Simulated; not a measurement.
**Migration of Pb in Ti**

Aim: the barrier when Pb trades places with a neighbouring Ti vacancy in Ti, in a supercell of 16 host sites. The ends are relaxed and joined by a climbing-image nudged elastic band.

Computed with an electronic-structure code (DFT PBE, scalar-relativistic, plane waves, PAW, unless a step's input says otherwise).

2 further runs of the same task are left out: 2 set aside as unsound or not needed.

## 1. The starting structure

The structure is cubic, space group Im-3m (No. 229). The conventional cell has a = 3.256 Å, b = 3.256 Å, c = 3.256 Å, α = 90.00°, β = 90.00°, γ = 90.00°. Ti (site symmetry m-3m) is surrounded by 8 Ti at 2.82 Å.

As a file:

```cif
data_structure
_symmetry_space_group_name_H-M 'P 1'
_symmetry_Int_Tables_number 1
_cell_length_a 2.8194
_cell_length_b 2.8194
_cell_length_c 2.8194
_cell_angle_alpha 109.471
_cell_angle_beta 109.471
_cell_angle_gamma 109.471
_cell_volume 17.25
loop_
_atom_site_label
_atom_site_type_symbol
_atom_site_fract_x
_atom_site_fract_y
_atom_site_fract_z
_atom_site_occupancy
Ti1 Ti 0.00000 0.00000 0.00000 1
```

It is the result of an earlier relaxation at this level (volume 17.25 Å³/atom; gap on the mesh: none (metal)).

## 2. Relaxing the first end

The supercell's rows are 0 2 2; 2 0 2; 2 2 0 in vectors of the relaxed cell. Atom 1 is the Pb that will move.

input.yaml reads:

```yaml
crystal:
  lattice:
    - [6.511011052, 0.0, 0.0]
    - [0.0, 6.511011052, 0.0]
    - [0.0, 0.0, 6.511011052]
  atoms:
    - { symbol: Pb, position: [0.0, 0.0, 0.0] }
    - { symbol: Ti, position: [0.5, 0.0, 0.0] }
    - { symbol: Ti, position: [0.0, 0.5, 0.0] }
    - { symbol: Ti, position: [0.0, 0.0, 0.5] }
    - { symbol: Ti, position: [0.5, 0.5, 0.0] }
    - { symbol: Ti, position: [0.5, 0.0, 0.5] }
    - { symbol: Ti, position: [0.75, 0.25, 0.25] }
    - { symbol: Ti, position: [0.0, 0.5, 0.5] }
    - { symbol: Ti, position: [0.25, 0.75, 0.25] }
    - { symbol: Ti, position: [0.25, 0.25, 0.75] }
    - { symbol: Ti, position: [0.5, 0.5, 0.5] }
    - { symbol: Ti, position: [0.75, 0.75, 0.25] }
    - { symbol: Ti, position: [0.75, 0.25, 0.75] }
    - { symbol: Ti, position: [0.25, 0.75, 0.75] }
    - { symbol: Ti, position: [0.75, 0.75, 0.75] }
basis:
  ecutwfc: 420
  xc_grid: 2
kpoints:
  mp_grid: { grid: [4, 4, 4], shift: [0.5, 0.5, 0.5] }
hamiltonian:
  xc: pbe
scf:
  occupations: { method: gaussian, width: 0.1 }
output:
  forces: true
  stress: false
  eigenvalues: true
relax:
  adjacent_minimum: "off"
  f_tol: 0.02
  max_steps: 60
```

Launch:

```bash
$ dft run input.yaml --threads 4 --pin off --max-ram 8192MiB --backend cpu --events-out ev --progress --plain --runs-dir out
```

Output (excerpt; [...] marks lines left out):

```text
Warning: RAYON_NUM_THREADS=4 ignored (pool sized by the plan → 4); use --threads N
[...]
Pseudopotentials: kind: paw
Pseudopotential: Pb, paw, valence charge 14, recommended cutoff 420 eV (normal), Pb.paw
Pseudopotential: Ti, paw, valence charge 12, recommended cutoff 420 eV (normal), Ti.paw
Functional definition: PBE
[...]
Crystal: 15 atoms, lattice volume = 276.023 Å³
Basis set: ecut = 420 eV, 5449 PW (Γ), exchange–correlation on 90×90×90 points (8 copies of the dense FFT grid, shifted against one another)
Bands: 110, of which v1, the nominal top of the filled ones, is band 91 counted from 1 (90 counted from 0)
Symmetry: 6 space group operations
Space group: R3m (ITA 160), of the structure as read, at distance tolerance 6.5e-5 Å
k-points: 10 of 64 (time reversal used)
[...]
SCF iter   1: F=—  HF=-46898.482802 eV  |F-HF|=—  |Δ(HF+E_count)|=         —  Δρ=6.42e-3  dr2=1.36e-1  ethr=1.77e-3  ⟨swp⟩=7.4  Hψ=5217  notcnv=0
[...]
relax step   1: F+E_penalty+E_count = -46898.47880478 eV  Δ(F+E_penalty+E_count) = +0.000e0 eV  max|allowed force component| = 5.674e-1 eV/Å  Δτ_max = 0.0000 Å  (7 SCF iters, dr2 threshold 1.00e-5 eV, accepted)
[...]
relax step   7: F+E_penalty+E_count = -46899.72264823 eV  Δ(F+E_penalty+E_count) = -6.193e-2 eV  max|allowed force component| = 2.043e-1 eV/Å  Δτ_max = 0.1201 Å  (6 SCF iters, dr2 threshold 1.00e-4 eV, accepted)
[...]
relax step   8: F+E_penalty+E_count = -46899.73462833 eV  Δ(F+E_penalty+E_count) = -1.198e-2 eV  max|allowed force component| = 8.899e-2 eV/Å  Δτ_max = 0.0682 Å  (6 SCF iters, dr2 threshold 1.54e-5 eV, accepted)
SCF iter   1: F=—  HF=-46899.759447 eV  |F-HF|=—  |Δ(HF+E_count)|=         —  Δρ=4.72e-3  dr2=2.59e-1  ethr=4.73e-4  ⟨swp⟩=3.6  Hψ=1984  notcnv=0  defer=52
```

## 3. The output, continued: Pb on a Ti site beside a Ti vacancy, charge +0, atoms relaxed

The log, continued (excerpt; [...] marks lines left out):

```text
[...]
SCF iter   2: F=—  HF=-46899.744531 eV  |F-HF|=—  |Δ(HF+E_count)|=   1.49e-2  Δρ=2.00e-3  dr2=6.07e-2  ethr=1.42e-4  ⟨swp⟩=1.0  Hψ=1270  notcnv=0  defer=52
[...]
relax step   9: F+E_penalty+E_count = -46899.73812403 eV  Δ(F+E_penalty+E_count) = -3.496e-3 eV  max|allowed force component| = 6.195e-2 eV/Å  Δτ_max = 0.0462 Å  (7 SCF iters, dr2 threshold 1.50e-6 eV, accepted)
[...]
relax step  10: F+E_penalty+E_count = -46899.74039929 eV  Δ(F+E_penalty+E_count) = -2.275e-3 eV  max|allowed force component| = 2.894e-2 eV/Å  Δτ_max = 0.0284 Å  (6 SCF iters, dr2 threshold 7.28e-7 eV, accepted)
[...]
relax step  11: F+E_penalty+E_count = -46899.74077892 eV  Δ(F+E_penalty+E_count) = -3.796e-4 eV  max|allowed force component| = 3.532e-3 eV/Å  Δτ_max = 0.0096 Å  (6 SCF iters, accepted)
SCF converged after 6 iterations
Free energy (F): -46899.740779 eV
[...]
E sigma→0 (E₀):  -46899.695312 eV
[...]
    - { symbol: Ti, position: [0.49531708191607404, 0.4953170819160741, 0.014656859524779518] }
    - { symbol: Ti, position: [0.49531708191607404, 0.014656859524779518, 0.4953170819160741] }
    - { symbol: Ti, position: [0.7548091747257667, 0.2581627983439006, 0.2581627983439006] }
    - { symbol: Ti, position: [0.014656859524779518, 0.4953170819160741, 0.49531708191607404] }
    - { symbol: Ti, position: [0.2581627983439006, 0.7548091747257667, 0.2581627983439006] }
    - { symbol: Ti, position: [0.2581627983439006, 0.2581627983439006, 0.7548091747257667] }
    - { symbol: Ti, position: [0.4484521042954555, 0.44845210429545557, 0.4484521042954555] }
    - { symbol: Ti, position: [0.7383628218950542, 0.7383628218950542, 0.27137777498046345] }
    - { symbol: Ti, position: [0.7383628218950542, 0.27137777498046345, 0.7383628218950542] }
    - { symbol: Ti, position: [0.27137777498046345, 0.7383628218950542, 0.7383628218950542] }
    - { symbol: Ti, position: [0.7235599573626609, 0.723559957362661, 0.7235599573626609] }
```

Run time: 86 s. Hardware: 4 threads of Intel Xeon Platinum 8488C (Sapphire Rapids), shared host; peak memory 1 GiB.

The steps of the relaxation:

```csv
step,energy from step 1 (eV/cell),largest force component (eV/Å)
1,0.0000,0.5674
2,-0.4095,0.3818
3,-0.6658,0.4315
4,-0.9362,0.2271
5,-1.0537,0.3073
6,-1.1819,0.3367
7,-1.2438,0.2043
8,-1.2558,0.0890
9,-1.2593,0.0619
10,-1.2616,0.0289
11,-1.2620,0.0035
```

Step 1 is the start.

The largest move, 0.61 Å, is shared by several atoms, Ti3 among them.

## 4. The cell after the jump, relaxed

Pb now sits on the site that was empty.

Edit input.yaml of step 2 so:

```diff
@@ -6,3 +6,3 @@
   atoms:
-    - { symbol: Pb, position: [0.0, 0.0, 0.0] }
+    - { symbol: Pb, position: [0.25, 0.25, 0.25] }
     - { symbol: Ti, position: [0.5, 0.0, 0.0] }
@@ -34,2 +34,6 @@
   eigenvalues: true
+  write_density: true
+  write_potential: true
+  elf: true
+  volumetric_format: npy
 relax:
```

Launch:

```bash
$ dft run input.yaml --threads 4 --pin off --max-ram 8192MiB --backend cpu --events-out ev --progress --plain --runs-dir out
```

Output (excerpt; [...] marks lines left out):

```text
Warning: RAYON_NUM_THREADS=4 ignored (pool sized by the plan → 4); use --threads N
[...]
[... 4 set-up lines as earlier in the session ...]
[...]
Crystal: 15 atoms, lattice volume = 276.023 Å³
Basis set: ecut = 420 eV, 5449 PW (Γ), exchange–correlation on 90×90×90 points (8 copies of the dense FFT grid, shifted against one another)
Bands: 110, of which v1, the nominal top of the filled ones, is band 91 counted from 1 (90 counted from 0)
[... 2 set-up lines as earlier in the session ...]
k-points: 10 of 64 (time reversal used)
[...]
SCF iter   1: F=—  HF=-46898.483548 eV  |F-HF|=—  |Δ(HF+E_count)|=         —  Δρ=6.42e-3  dr2=1.35e-1  ethr=1.77e-3  ⟨swp⟩=7.4  Hψ=5235  notcnv=0
[...]
relax step   1: F+E_penalty+E_count = -46898.47880482 eV  Δ(F+E_penalty+E_count) = +0.000e0 eV  max|allowed force component| = 5.674e-1 eV/Å  Δτ_max = 0.0000 Å  (7 SCF iters, dr2 threshold 1.00e-5 eV, accepted)
[...]
relax step   7: F+E_penalty+E_count = -46899.72264629 eV  Δ(F+E_penalty+E_count) = -6.199e-2 eV  max|allowed force component| = 2.044e-1 eV/Å  Δτ_max = 0.1201 Å  (6 SCF iters, dr2 threshold 1.00e-4 eV, accepted)
[...]
relax step   8: F+E_penalty+E_count = -46899.73463121 eV  Δ(F+E_penalty+E_count) = -1.198e-2 eV  max|allowed force component| = 8.900e-2 eV/Å  Δτ_max = 0.0682 Å  (6 SCF iters, dr2 threshold 1.54e-5 eV, accepted)
[...]
SCF iter   2: F=—  HF=-46899.744534 eV  |F-HF|=—  |Δ(HF+E_count)|=   1.49e-2  Δρ=2.00e-3  dr2=6.07e-2  ethr=1.42e-4  ⟨swp⟩=1.0  Hψ=1270  notcnv=0  defer=52
```

## 5. More of the same log: Pb after trading places with the vacancy, charge +0, atoms relaxed

Output, continued:

```text
SCF iter   3: F=—  HF=-46899.738547 eV  |F-HF|=—  |Δ(HF+E_count)|=   5.99e-3  Δρ=4.85e-4  dr2=1.74e-3  ethr=3.33e-5  ⟨swp⟩=2.0  Hψ=1261  notcnv=0  defer=52
SCF iter   4: F=—  HF=-46899.738240 eV  |F-HF|=—  |Δ(HF+E_count)|=   3.07e-4  Δρ=1.42e-4  dr2=1.76e-4  ethr=9.55e-7  ⟨swp⟩=2.0  Hψ=1355  notcnv=0  defer=52
SCF iter   5: F=—  HF=-46899.738125 eV  |F-HF|=—  |Δ(HF+E_count)|=   1.15e-4  Δρ=5.51e-5  dr2=1.75e-5  ethr=9.68e-8  ⟨swp⟩=2.0  Hψ=1332  notcnv=0  defer=52
SCF iter   6: F=—  HF=-46899.738123 eV  |F-HF|=—  |Δ(HF+E_count)|=   2.24e-6  Δρ=2.49e-5  dr2=2.87e-6  ethr=9.63e-9  ⟨swp⟩=2.0  Hψ=1359  notcnv=0  defer=52
SCF iter   7: F=-46899.738122 eV  HF=-46899.738123 eV  |F-HF|=2.05e-7  |Δ(HF+E_count)|=   2.74e-7  Δρ=7.75e-6  dr2=2.78e-7  ethr=8.25e-10  ⟨swp⟩=18.0  Hψ=8890  notcnv=0
SCF 9 converged in 7 iterations: F = -46899.738122 eV  dr2 = 2.78e-7
relax step   9: F+E_penalty+E_count = -46899.73812247 eV  Δ(F+E_penalty+E_count) = -3.491e-3 eV  max|allowed force component| = 6.193e-2 eV/Å  Δτ_max = 0.0462 Å  (7 SCF iters, dr2 threshold 1.50e-6 eV, accepted)
[... 8 lines left out ...]
relax step  10: F+E_penalty+E_count = -46899.74039883 eV  Δ(F+E_penalty+E_count) = -2.276e-3 eV  max|allowed force component| = 2.895e-2 eV/Å  Δτ_max = 0.0284 Å  (6 SCF iters, dr2 threshold 7.27e-7 eV, accepted)
[... 9 lines left out ...]
relax step  11: F+E_penalty+E_count = -46899.74077889 eV  Δ(F+E_penalty+E_count) = -3.801e-4 eV  max|allowed force component| = 3.542e-3 eV/Å  Δτ_max = 0.0096 Å  (6 SCF iters, accepted)
SCF converged after 6 iterations
Free energy (F): -46899.740779 eV
Harris-Foulkes:  -46899.740779 eV  (|F-HF|=4.33e-9)
Internal energy: -46899.649845 eV  (E = F + TS)
E sigma→0 (E₀):  -46899.695312 eV
Entropy (-TS):   -0.090934 eV (-6.062 meV/atom)
Fermi energy:    12.808087 eV
--- Per-component energies (eV) ---
  E_band       = -2286.329797
  E_kinetic    = 4107.393463
  E_local      = -12951.282562  (includes V_loc(G=0)·N_el)
  E_nonlocal   = 469.821094
  E_hartree    = 5333.317944
  E_xc         = -1582.609032
  E_vxc        = -1836.626132  (∫ρ·V_xc dr)
  E_paw        = -25080.894392  (= ΣΔE_a)
  E_vpaw       = -2742.274868  (= ΣTr[D̂ρ^β])
  E_aug_tail   = 0.001797  (compensation charges beyond the density's cutoff)
  E_ewald      = -17195.398157
  E_smearing   = -0.090934  (= −TS)
  E_closure    = -0.000000  (closes the sum)
  Σ components = -46899.740779   (vs F -46899.740779, Δ=0.00e0)
--- Forces (eV/Å), atoms counted from 1 ---
  atom   1  Pb    -0.00202031    -0.00202031    -0.00202031
  atom   2  Ti     0.00348121    -0.00136088    -0.00136088
  atom   3  Ti    -0.00136088     0.00348121    -0.00136088
  atom   4  Ti    -0.00136088    -0.00136088     0.00348121
  atom   5  Ti     0.00211611     0.00211611    -0.00354203
  atom   6  Ti     0.00211611    -0.00354203     0.00211611
  atom   7  Ti    -0.00021007    -0.00131981    -0.00131981
  atom   8  Ti    -0.00354203     0.00211611     0.00211611
  atom   9  Ti    -0.00131981    -0.00021007    -0.00131981
  atom  10  Ti    -0.00131981    -0.00131981    -0.00021007
  atom  11  Ti     0.00340515     0.00340515     0.00340515
  atom  12  Ti     0.00033055     0.00033055    -0.00043316
  atom  13  Ti     0.00033055    -0.00043316     0.00033055
  atom  14  Ti    -0.00043316     0.00033055     0.00033055
  atom  15  Ti    -0.00021621    -0.00021621    -0.00021621
  max |Σ_I F_I| component: 3.46e-6 eV/Å
--- Band table (eV; the first three rows and the last of 10) ---
  k-point 0: bands = ["-44.0557", "-44.0135", "-44.0135", "-44.0121", "-43.9456", "-43.9351", "-43.9351", "-43.6450", "-43.5375", "-43.5375", "-43.5241", "-43.4880", "-43.4880", "-43.4564", "-20.4759", "-20.4630", "-20.4630", "-20.4239", "-20.4146", "-20.4146", "-20.3924", "-20.3172", "-20.3172", "-20.3004", "-20.3004", "-20.2945", "-20.2720", "-20.2583", "-20.2583", "-20.2237", "-20.2131", "-20.2131", "-20.1819", "-20.1819", "-20.1581", "-20.0729", "-20.0729", "-19.9909", "-19.9190", "-19.8930", "-19.8930", "-19.8135", "-19.8096", "-19.8063", "-19.8063", "-19.7476", "-19.7072", "-19.7072", "-19.6876", "-19.6876", "-19.6368", "-19.6368", "-19.5769", "-19.5462", "-19.5284", "-19.5284", "-3.8766", "-3.8766", "-3.8390", "-3.8171", "-3.8171", "3.5630", "7.8728", "9.2120", "9.2120", "9.7799", "10.3566", "10.4110", "10.4110", "10.6109", "10.6109", "10.7843", "10.7843", "10.7951", "11.3197", "11.3197", "11.5946", "11.5946", "11.5960", "12.0752", "12.0752", "12.1072", "12.1254", "12.3099", "12.3099", "12.3488", "12.4038", "12.5834", "12.5834", "12.7299", "12.7299", "12.7847", "13.2477", "13.2477", "13.3454", "13.3454", "13.3570", "13.5190", "13.6161", "13.6534", "13.6534", "13.7219", "13.7219", "13.9177", "14.1087", "14.1087", "14.1204", "14.2517", "14.2517", "14.3061"]
[... 3 lines left out ...]
--- Relaxed structure (11 steps of the walk, 11 accepted, 0 SCFs on fresh bases) ---
  F+E_penalty+E_count = -46899.74077889 eV   max|allowed force component| = 3.542e-3 eV/Å
  atoms:
    - { symbol: Pb, position: [0.2654080455214706, 0.2654080455214706, 0.2654080455214706] }
    - { symbol: Ti, position: [0.49519090250105063, -0.008162677685880481, -0.008162677685880478] }
    - { symbol: Ti, position: [-0.008162677685880481, 0.49519090250105063, -0.008162677685880481] }
    - { symbol: Ti, position: [-0.008162677685880481, -0.008162677685880484, 0.49519090250105063] }
    - { symbol: Ti, position: [0.5116369922335937, 0.5116369922335937, -0.02137766043196837] }
    - { symbol: Ti, position: [0.5116369922335937, -0.02137766043196837, 0.5116369922335937] }
    - { symbol: Ti, position: [0.7958730073390291, 0.19263019170684964, 0.19263019170684964] }
    - { symbol: Ti, position: [-0.021377660431968367, 0.5116369922335937, 0.5116369922335937] }
    - { symbol: Ti, position: [0.19263019170684964, 0.7958730073390291, 0.19263019170684964] }
    - { symbol: Ti, position: [0.19263019170684964, 0.19263019170684964, 0.7958730073390291] }
    - { symbol: Ti, position: [0.5264399313132191, 0.5264399313132191, 0.5264399313132191] }
    - { symbol: Ti, position: [0.7546828093725942, 0.7546828093725942, 0.2353432866458435] }
    - { symbol: Ti, position: [0.7546828093725942, 0.23534328664584347, 0.7546828093725942] }
    - { symbol: Ti, position: [0.2353432866458435, 0.7546828093725942, 0.7546828093725942] }
    - { symbol: Ti, position: [0.8015478558570407, 0.8015478558570407, 0.8015478558570407] }
```

It took 1.8 min on 4 threads of Intel Xeon Platinum 8488C (Sapphire Rapids), shared host; peak memory 1 GiB.

Step by step:

```csv
step,energy from step 1 (eV/cell),largest force component (eV/Å)
1,0.0000,0.5674
2,-0.4095,0.3817
3,-0.6658,0.4315
4,-0.9362,0.2271
5,-1.0537,0.3073
6,-1.1819,0.3368
7,-1.2438,0.2044
8,-1.2558,0.0890
9,-1.2593,0.0619
10,-1.2616,0.0289
11,-1.2620,0.0035
```

Step 1 is the start.

The largest move, 0.61 Å, is shared by several atoms, Ti7 among them.

For the maps the cell is shifted so that the defect's site lies at its middle.

Density in a lattice plane of the grid's cell (edges 6.51 and 6.51 Å, at 0.478 of the third edge), which holds Ti.

Values in e/Å³, 12 rows by 12 columns:
```
 4.80  1.38  0.24  0.22  0.32  0.84  0.45  0.13  0.12  0.13  0.20  1.64
 0.29  0.21  0.19  0.19  0.16  0.13  0.11  0.10  0.11  0.13  0.14  0.20
 0.14  0.15  0.16  0.16  0.15  0.15  0.16  0.14  0.12  0.12  0.13  0.13
 0.14  0.15  0.15  0.15  0.19  0.36  0.55  0.40  0.20  0.12  0.11  0.12
 0.29  0.30  0.18  0.17  0.33  1.57  4.01  2.09  0.40  0.14  0.10  0.13
 4.06  3.68  0.43  0.19  0.41  2.93  8.28  4.01  0.55  0.16  0.11  0.45
 7.11  6.50  0.69  0.17  0.29  1.19  2.93  1.57  0.36  0.15  0.13  0.84
 1.38  1.24  0.27  0.15  0.17  0.29  0.41  0.33  0.19  0.15  0.16  0.32
 0.24  0.23  0.19  0.16  0.15  0.17  0.19  0.17  0.15  0.16  0.19  0.22
 0.30  0.24  0.20  0.19  0.27  0.69  0.43  0.18  0.15  0.16  0.19  0.24
 4.12  1.20  0.24  0.23  1.24  6.50  3.68  0.30  0.15  0.15  0.21  1.38
10.17  4.12  0.30  0.24  1.38  7.11  4.06  0.29  0.14  0.14  0.29  4.80
```
Columns run along the first of these edges and rows up along the second, over one cell in 12 and 12 even steps from the bottom left corner. Atoms in the plane (fractional): Ti at (1.00, 1.00).

ELF in the same plane.

Ten even steps from '0' (0.01) to '9' (0.69):
```
477325633688621368731487
874148862222101467752258
211269985210113456764212
234578876443444455666533
777776655555555555567777
888766555555555555556788
445566555555555555545555
111235665544334555544321
565223565431002455542102
988622454430001455542027
747831355441013455541048
868831355454445555542148
777522455554555555554225
232235665555556655577642
334578764333456655679985
335899852111124566688864
112489732465322467775321
764246425888852368752146
577324327855862268731387
048424326877961268731583
```
Columns run along the first of these edges and rows up along the second, over one cell in 24 and 20 even steps from the bottom left corner. Atoms in the plane (fractional): Ti at (1.00, 1.00).

Both are smooth fields of the valence electrons: close to the nuclei they are not physical.

Maxima of ELF outside the ion cores: 0.73 between the atoms, 1.8 Å from Ti.

## 6. The band, a jump of 3.17 Å

The two ends are the relaxed cells above.

input.yaml reads:

```yaml
crystal:
  lattice:
    - [6.511011052, 0.0, 0.0]
    - [0.0, 6.511011052, 0.0]
    - [0.0, 0.0, 6.511011052]
  atoms:
    - { symbol: Pb, position: [-0.0154078489, -0.0154078489, -0.0154078489] }
    - { symbol: Ti, position: [0.4541268882, 0.0573698428, 0.0573698428] }
    - { symbol: Ti, position: [0.0573698428, 0.4541268882, 0.0573698428] }
    - { symbol: Ti, position: [0.0573698428, 0.0573698428, 0.4541268882] }
    - { symbol: Ti, position: [0.4953170819, 0.4953170819, 0.0146568595] }
    - { symbol: Ti, position: [0.4953170819, 0.0146568595, 0.4953170819] }
    - { symbol: Ti, position: [0.7548091747, 0.2581627983, 0.2581627983] }
    - { symbol: Ti, position: [0.0146568595, 0.4953170819, 0.4953170819] }
    - { symbol: Ti, position: [0.2581627983, 0.7548091747, 0.2581627983] }
    - { symbol: Ti, position: [0.2581627983, 0.2581627983, 0.7548091747] }
    - { symbol: Ti, position: [0.4484521043, 0.4484521043, 0.4484521043] }
    - { symbol: Ti, position: [0.7383628219, 0.7383628219, 0.271377775] }
    - { symbol: Ti, position: [0.7383628219, 0.271377775, 0.7383628219] }
    - { symbol: Ti, position: [0.271377775, 0.7383628219, 0.7383628219] }
    - { symbol: Ti, position: [0.7235599574, 0.7235599574, 0.7235599574] }
basis:
  ecutwfc: 420
  xc_grid: 2
kpoints:
  mp_grid: { grid: [4, 4, 4], shift: [0.5, 0.5, 0.5] }
hamiltonian:
  xc: pbe
scf:
  occupations: { method: gaussian, width: 0.1 }
output:
  forces: true
neb:
  images: 5
  f_tol: 0.05
  max_iterations: 70
  order_check: false
  final_atoms:
    - { symbol: Pb, position: [0.2654080455, 0.2654080455, 0.2654080455] }
    - { symbol: Ti, position: [0.4951909025, -0.0081626777, -0.0081626777] }
    - { symbol: Ti, position: [-0.0081626777, 0.4951909025, -0.0081626777] }
    - { symbol: Ti, position: [-0.0081626777, -0.0081626777, 0.4951909025] }
    - { symbol: Ti, position: [0.5116369922, 0.5116369922, -0.0213776604] }
    - { symbol: Ti, position: [0.5116369922, -0.0213776604, 0.5116369922] }
    - { symbol: Ti, position: [0.7958730073, 0.1926301917, 0.1926301917] }
    - { symbol: Ti, position: [-0.0213776604, 0.5116369922, 0.5116369922] }
    - { symbol: Ti, position: [0.1926301917, 0.7958730073, 0.1926301917] }
    - { symbol: Ti, position: [0.1926301917, 0.1926301917, 0.7958730073] }
    - { symbol: Ti, position: [0.5264399313, 0.5264399313, 0.5264399313] }
    - { symbol: Ti, position: [0.7546828094, 0.7546828094, 0.2353432866] }
    - { symbol: Ti, position: [0.7546828094, 0.2353432866, 0.7546828094] }
    - { symbol: Ti, position: [0.2353432866, 0.7546828094, 0.7546828094] }
    - { symbol: Ti, position: [0.8015478559, 0.8015478559, 0.8015478559] }
```

Launch:

```bash
$ dft run input.yaml --threads 4 --pin off --max-ram 8192MiB --backend cpu --events-out ev --progress --plain --runs-dir out
```

Output (excerpt; [...] marks lines left out):

```text
Warning: neb: disabling space-group detection — the band's intermediate images generally break the endpoint symmetry, so no spatial operation reduces the k-mesh or symmetrises the density, except that a semilocal band can use its path's symmetry ahead of convergence; time reversal is [...]
Warning: RAYON_NUM_THREADS=4 ignored (pool sized by the plan → 4); use --threads N
[...]
[... 4 set-up lines as earlier in the session ...]
[...]
parallel-image band execution: 2 concurrent image workers
NEB image 0
Crystal: 15 atoms, lattice volume = 276.023 Å³
Basis set: ecut = 420 eV, 5449 PW (Γ), exchange–correlation on 90×90×90 points (8 copies of the dense FFT grid, shifted against one another)
Bands: 110, of which v1, the nominal top of the filled ones, is band 91 counted from 1 (90 counted from 0)
Symmetry: 1 space group operations
k-points: 32 of 64 (time reversal used)
[...]
SCF iter   1: F=—  HF=-46899.821138 eV  |F-HF|=—  |Δ(HF+E_count)|=         —  Δρ=1.29e-2  dr2=1.28e0  ethr=1.77e-3  ⟨swp⟩=6.6  Hψ=16386  notcnv=0
[...]
NSCF: frozen V_eff on 32 k-points
NEB image 6
[...]
NSCF: frozen V_eff on 32 k-points
NEB end point (image 0): max|allowed force component| = 3.577e-3 eV/Å (the criterion of neb.relax_end_points is 1.000e-2)
NEB end point (image 6): max|allowed force component| = 3.587e-3 eV/Å (the criterion of neb.relax_end_points is 1.000e-2)
NEB image 1
[...]
NEB image 2
[...]
NEB image 3
[...]
NEB image 4
[...]
NEB image 5
[...]
NEB iter   1: max|band force component| = 3.653e0 eV/Å  barrier→ = 5.3964 eV  barrier← = 5.3964 eV  Δτ_max = 0.1989 Å  (60 SCF iters)
NEB image 1
[...]
SCF iter   4: F=—  HF=-46899.057702 eV  |F-HF|=—  |Δ(HF+E_count)|=   5.24e-3  Δρ=6.23e-4  dr2=2.07e-3  ethr=1.85e-5  ⟨swp⟩=2.0  Hψ=4480  notcnv=0
```

(Continued in part 2 of 2.)
